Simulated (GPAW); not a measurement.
## SmAs in GPAW: the effect of functional

Crystal: SmAs.

```
Sm As
1.0
     3.84854    0.00000    0.00000
     0.00000    3.84854    0.00000
     0.00000    0.00000    3.21047
Sm As
1 1
Cartesian
  0.0000 0.0000 0.0000
  1.9243 1.9243 1.6052
```

The cell comes from a database or a generator and needn't be the stable form of this composition.

Alike in all runs:

| Quantity | Value |
| --- | --- |
| Program | GPAW 26.7.0 |
| Task | band structure |
| Cutoff | 800 eV |
| Basis | pw |
| k mesh | 5 × 5 × 6 |
| Occupations | fermi-dirac, width 0.05 eV |
| Spin | collinear spin, ferromagnetic start |
| Starting moments | [5.0, 0.0] μB |

| functional | potentials or basis | pressure (GPa) | moment (μB) |
| --- | --- | --- | --- |
| LDA | the program's PAW data sets (release 1.2.1) made for this functional | ? | ? |
| PBE | GPAW PAW data sets (gpaw-data 1.2.1) | 1.3 | 5.67 |
| r2SCAN | GPAW PAW data sets (gpaw-data 1.2.1) | 1.5 | 5.68 |

What does the run with functional LDA give?

Pressure -4.5 GPa; moment 5.67 μB.

Caveats: one-centre terms of the f shell are cut off; the magnetic or orbital state may not be the lowest; the PAW data sets were made with another functional, which shifts forces and pressure a little (some runs).

Wall-clock times with 2 atoms in the input: LDA band structure, 2.1 min; PBE band structure, 2.2 min; r2SCAN band structure, 7.5 min. They ran on one thread of Arm Neoverse V2. The times give a sense of scale, and aren't a controlled comparison. The hosts were shared with other jobs, which can slow a run.
